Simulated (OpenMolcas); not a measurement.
# Os⁴⁺ among point charges: CASSCF and CASPT2 levels and susceptibility, part 2 of 2

Aim: the splitting of the states of Os⁴⁺ in the field of 8 point charges, its lowest levels with spin-orbit coupling and its magnetic susceptibility.

OpenMolcas 26.06; ANO-RCC-VDZP, DKH2, active space 4 electrons in 5 orbitals (5d), orbitals: per spin and parity. Surroundings: 8 point charges of -0.78 e arranged as a cube (Oh), 1.94 Å from the ion. Earlier steps stand in the parts before.

## (7) CASPT2: IPEA 0.25, imaginary shift 0.1 (closed shells correlated: 5s 5p)

a.inp reads:

```
>>> COPY JOB001 $Project.JobIph
&CASPT2
Multistate=5 1 2 3 4 5
NoMult
Frozen=14 16
IPEA=0.25
Imaginary=0.1
MaxIter=60
WThr=0.0 0.3 0.05
PrWF=0.5
NoMix
>>> COPY JOB002 $Project.JobIph
&CASPT2
Multistate=45 1 2 3 4 5 6 7 8 9 10 11 12 13 14 15 16 17 18 19 20 21 22
23 24 25 26 27 28 29 30 31 32 33 34 35 36 37 38 39 40 41 42 43 44 45
NoMult
Frozen=14 16
IPEA=0.25
Imaginary=0.1
MaxIter=60
WThr=0.0 0.3 0.05
PrWF=0.5
NoMix
>>> COPY JOB003 $Project.JobIph
&CASPT2
Multistate=50 1 2 3 4 5 6 7 8 9 10 11 12 13 14 15 16 17 18 19 20 21 22
23 24 25 26 27 28 29 30 31 32 33 34 35 36 37 38 39 40 41 42 43 44 45 46
47 48 49 50
NoMult
Frozen=14 16
IPEA=0.25
Imaginary=0.1
MaxIter=60
WThr=0.0 0.3 0.05
PrWF=0.5
NoMix
```

Output:

```text
Orbital specifications:
      -----------------------

      Symmetry species                           1   2
                                                ag  au
      Frozen orbitals                           14  16
      Inactive orbitals                          1   3
      Active orbitals                            5   0
      Secondary orbitals                        16  13
      Deleted orbitals                           0   0
      Number of basis functions                 36  32
Type of calculation                        SS-CASPT2
      Fock operator                              state-specific
      IPEA shift                                 0.25
      Real shift                                 0.00
      Imaginary shift                            0.10
      The input orbitals will be transformed to quasi-canonical
Reference energy:      -17241.0930227802
      E2 (Non-variational):      -0.1865126080
      Shift correction:          -0.0000623930
      E2 (Variational):          -0.1865750011
      Total energy:          -17241.2795977813
      Residual norm:              0.0000000837
      Reference weight:           0.96879
      Contributions to the CASPT2 correlation energy
      Active & Virtual Only:         -0.0216665730
      One Inactive Excited:          -0.0915576723
      Two Inactive Excited:          -0.0732883626
Reference energy:      -17241.0930227802
      E2 (Non-variational):      -0.1862438103
      Shift correction:          -0.0000619780
      E2 (Variational):          -0.1863057883
      Total energy:          -17241.2793285685
      Residual norm:              0.0000000753
      Reference weight:           0.96889
      Contributions to the CASPT2 correlation energy
      Active & Virtual Only:         -0.0216282042
      One Inactive Excited:          -0.0913371247
      Two Inactive Excited:          -0.0732784814
::    CASPT2 Root  1     Total energy: -17241.27959778
::    CASPT2 Root  2     Total energy: -17241.27932857
::    CASPT2 Root  3     Total energy: -17241.27952184
::    CASPT2 Root  4     Total energy: -17241.25705038
::    CASPT2 Root  5     Total energy: -17241.25706008
Orbital specifications:
      -----------------------

      Symmetry species                           1   2
                                                ag  au
      Frozen orbitals                           14  16
      Inactive orbitals                          1   3
      Active orbitals                            5   0
      Secondary orbitals                        16  13
      Deleted orbitals                           0   0
      Number of basis functions                 36  32
Type of calculation                        SS-CASPT2
      Fock operator                              state-specific
      IPEA shift                                 0.25
      Real shift                                 0.00
      Imaginary shift                            0.10
      The input orbitals will be transformed to quasi-canonical
Reference energy:      -17241.0273340692
      E2 (Non-variational):      -0.1895448253
      Shift correction:          -0.0000766847
      E2 (Variational):          -0.1896215100
      Total energy:          -17241.2169555792
      Residual norm:              0.0000007123
      Reference weight:           0.96748
      Contributions to the CASPT2 correlation energy
      Active & Virtual Only:         -0.0245945143
      One Inactive Excited:          -0.0908444737
      Two Inactive Excited:          -0.0741058373
Reference energy:      -17241.0273340692
      E2 (Non-variational):      -0.1898474750
      Shift correction:          -0.0000792347
      E2 (Variational):          -0.1899267097
      Total energy:          -17241.2172607789
      Residual norm:              0.0000008050
      Reference weight:           0.96727
      Contributions to the CASPT2 correlation energy
      Active & Virtual Only:         -0.0247385457
      One Inactive Excited:          -0.0909468021
      Two Inactive Excited:          -0.0741621272
::    CASPT2 Root  1     Total energy: -17241.21695558
::    CASPT2 Root  2     Total energy: -17241.21726078
::    CASPT2 Root  3     Total energy: -17241.21732018
::    CASPT2 Root  4     Total energy: -17241.20760209
::    CASPT2 Root  5     Total energy: -17241.20762280
::    CASPT2 Root  6     Total energy: -17241.20800996
::    CASPT2 Root  7     Total energy: -17241.20009263
::    CASPT2 Root  8     Total energy: -17241.19957856
::    CASPT2 Root  9     Total energy: -17241.20005569
::    CASPT2 Root 10     Total energy: -17241.19340195
::    CASPT2 Root 11     Total energy: -17241.19344719
::    CASPT2 Root 12     Total energy: -17241.19338270
::    CASPT2 Root 13     Total energy: -17241.18965999
::    CASPT2 Root 14     Total energy: -17241.18967425
::    CASPT2 Root 15     Total energy: -17241.19201287
::    CASPT2 Root 16     Total energy: -17241.19177351
::    CASPT2 Root 17     Total energy: -17241.19224016
::    CASPT2 Root 18     Total energy: -17241.17955597
::    CASPT2 Root 19     Total energy: -17241.17963649
::    CASPT2 Root 20     Total energy: -17241.17953327
::    CASPT2 Root 21     Total energy: -17241.17801328
::    CASPT2 Root 22     Total energy: -17241.17422900
::    CASPT2 Root 23     Total energy: -17241.17416080
::    CASPT2 Root 24     Total energy: -17241.17416401
::    CASPT2 Root 25     Total energy: -17241.17303091
::    CASPT2 Root 26     Total energy: -17241.17307300
::    CASPT2 Root 27     Total energy: -17241.16405689
::    CASPT2 Root 28     Total energy: -17241.15656871
::    CASPT2 Root 29     Total energy: -17241.15655257
::    CASPT2 Root 30     Total energy: -17241.15659686
Orbital specifications:
      -----------------------

      Symmetry species                           1   2
                                                ag  au
      Frozen orbitals                           14  16
      Inactive orbitals                          1   3
      Active orbitals                            5   0
      Secondary orbitals                        16  13
      Deleted orbitals                           0   0
      Number of basis functions                 36  32
Type of calculation                        SS-CASPT2
      Fock operator                              state-specific
      IPEA shift                                 0.25
      Real shift                                 0.00
      Imaginary shift                            0.10
      The input orbitals will be transformed to quasi-canonical
Reference energy:      -17241.0070351332
      E2 (Non-variational):      -0.1895378610
      Shift correction:          -0.0000632276
      E2 (Variational):          -0.1896010885
      Total energy:          -17241.1966362217
      Residual norm:              0.0000001801
      Reference weight:           0.96864
      Contributions to the CASPT2 correlation energy
      Active & Virtual Only:         -0.0241605723
      One Inactive Excited:          -0.0912346677
      Two Inactive Excited:          -0.0741426209
Reference energy:      -17240.9904974440
      E2 (Non-variational):      -0.1912027531
      Shift correction:          -0.0000670833
      E2 (Variational):          -0.1912698364
      Total energy:          -17241.1817672804
      Residual norm:              0.0000004447
      Reference weight:           0.96773
      Contributions to the CASPT2 correlation energy
      Active & Virtual Only:         -0.0233085196
      One Inactive Excited:          -0.0955526051
      Two Inactive Excited:          -0.0723416285
::    CASPT2 Root  1     Total energy: -17241.19663622
::    CASPT2 Root  2     Total energy: -17241.18176728
::    CASPT2 Root  3     Total energy: -17241.18175460
::    CASPT2 Root  4     Total energy: -17241.18209733
::    CASPT2 Root  5     Total energy: -17241.16603404
::    CASPT2 Root  6     Total energy: -17241.16600614
::    CASPT2 Root  7     Total energy: -17241.16610925
::    CASPT2 Root  8     Total energy: -17241.16053238
::    CASPT2 Root  9     Total energy: -17241.16059383
::    CASPT2 Root 10     Total energy: -17241.15781512
::    CASPT2 Root 11     Total energy: -17241.15322793
::    CASPT2 Root 12     Total energy: -17241.15329258
::    CASPT2 Root 13     Total energy: -17241.15325205
::    CASPT2 Root 14     Total energy: -17241.14824354
::    CASPT2 Root 15     Total energy: -17241.15150466
::    CASPT2 Root 16     Total energy: -17241.15151417
::    CASPT2 Root 17     Total energy: -17241.15150937
::    CASPT2 Root 18     Total energy: -17241.13788318
::    CASPT2 Root 19     Total energy: -17241.13808665
::    CASPT2 Root 20     Total energy: -17241.13716526
::    CASPT2 Root 21     Total energy: -17241.13695472
::    CASPT2 Root 22     Total energy: -17241.13699545
::    CASPT2 Root 23     Total energy: -17241.13753772
::    CASPT2 Root 24     Total energy: -17241.13757320
::    CASPT2 Root 25     Total energy: -17241.13751759
::    CASPT2 Root 26     Total energy: -17241.12754031
::    CASPT2 Root 27     Total energy: -17241.11702361
::    CASPT2 Root 28     Total energy: -17241.11672672
::    CASPT2 Root 29     Total energy: -17241.11279144
::    CASPT2 Root 30     Total energy: -17241.10590387
```

This run took 9.2 s in all on 1 thread of Arm Neoverse V2, shared host.

SS-CASPT2: lowest energy less the reference's lowest, -0.1865 hartree; reference weights 0.956 to 0.969.

Spin-free states, with their symmetry labels:

| state | degeneracy | E (cm-1) | free-ion L (%) |
| --- | --- | --- | --- |
| 5T2 | 3 | 0 | D (100) |
| 5E | 2 | 4922 | D (100) |
| 3T1 | 3 | 13674 | H (60) |
| 3T2 | 3 | 15745 | H (71) |
| 3T1 | 3 | 17464 | H (67) |
| 1A1 | 1 | 18183 | G (49) |
| 3T2 | 3 | 18891 | G (72) |
| 3T1 | 3 | 19198 | P (55) |
| 3E | 2 | 19712 | H (80) |
| 1T1 | 3 | 21423 | I (65) |
| 3T2 | 3 | 21927 | F (71) |
| 3A2 | 1 | 22270 | F (100) |
| 3T1 | 3 | 23110 | H (46) |
| 3E | 2 | 23359 | G (78) |
| 1T2 | 3 | 24896 | I (95) |
| 3A1 | 1 | 25333 | G (100) |
| 1E | 2 | 26100 | G (67) |
| 3T2 | 3 | 26285 | D (88) |
| 1A1 | 1 | 26703 | I (50) |
| 3T1 | 3 | 26976 | G (45) |
| 1T2 | 3 | 27703 | I (65) |
| 1T1 | 3 | 28087 | G (64) |
| 1A2 | 1 | 28804 | I (96) |
| 3E | 2 | 29161 | D (95) |

With spin-orbit coupling:

```csv
E (cm-1),Degeneracy,Label,2S+1
0,1,A1,5
4830,3,T1,5
8300,3,T2,5
9720,2,E,5
11390,3,T1,5
12540,3,T2,5
15040,1,A2,5
15170,1,A1,5
15310,2,E,5
15640,3,T1,5
15650,3,T2,5
18570,1,A1,5
21720,2,E,3
21930,3,T1,3
22710,3,T2,3
23820,1,A2,3
24420,1,A1,3
25420,3,T1,3
25510,3,T2,3
26930,3,T1,3
27220,2,E,3
27370,3,T2,3
28930,3,T2,3
29350,3,T1,3
```

Powder χT (cm³ K/mol): 0.00 at 2 K, 0.00 at 5 K, 0.00 at 10 K, 0.00 at 20 K, 0.01 at 50 K, 0.02 at 100 K, 0.03 at 150 K, 0.04 at 200 K, 0.05 at 250 K, 0.06 at 300 K.

## (8) The methods side by side

A. CASSCF
B. SS-CASPT2, IPEA 0.25, imaginary shift 0.1 (closed shells correlated: 5s 5p)

| method | ground state | first state of that spin (cm-1) | first gap with spin-orbit (cm-1) | χT at 300 K |
| --- | --- | --- | --- | --- |
| A | 5T2 | 5E 4668 | 4514.7 | 0.06 |
| B | 5T2 | 5E 4922 | 4830.0 | 0.06 |

## (9) Summary of results

The summary covers parts 1 to 2.

| quantity | value |
| --- | --- |
| method | SS-CASPT2, IPEA 0.25, imaginary shift 0.1 (closed shells correlated: 5s 5p) |
| spin-free ground state | 5T2, 3-fold in its orbital part |
| first state of the same spin within the active space | 5E at 4920 cm⁻¹ |
| lowest level | 1-fold A1 |
| next level | 4830.0 cm⁻¹ |
| χT at 300 K | 0.06 cm³ K/mol |
| effective moment at 300 K | 0.67 μB |

Cost by method:

| method | time of its own steps | time with the reference |
| --- | --- | --- |
| A. CASSCF | 21 s | 21 s |
| B. SS-CASPT2, IPEA 0.25, imaginary shift 0.1, +5s 5p | 9.2 s | 31 s |

Times are of one thread on a shared host.

The spin-free ground state (5T2) comes to 100 % from free-ion D terms and keeps the highest spin of the shell. χT at 300 K is 0.06, against 3.01 cm³ K/mol for the spin alone, so spin-orbit coupling lowers it. An active space of the d shell alone favours high spin; real ions in strong fields can be low spin. CASPT2 does not keep the components of a term degenerate, and the means are used. The field of point charges can differ much from that of real complexes. With metal d orbitals alone active, the gaps between spin states are rough; where two lie within a few thousand cm-1, their order is open. Point charges carry no covalency, so the field is a model and not that of real ligands.
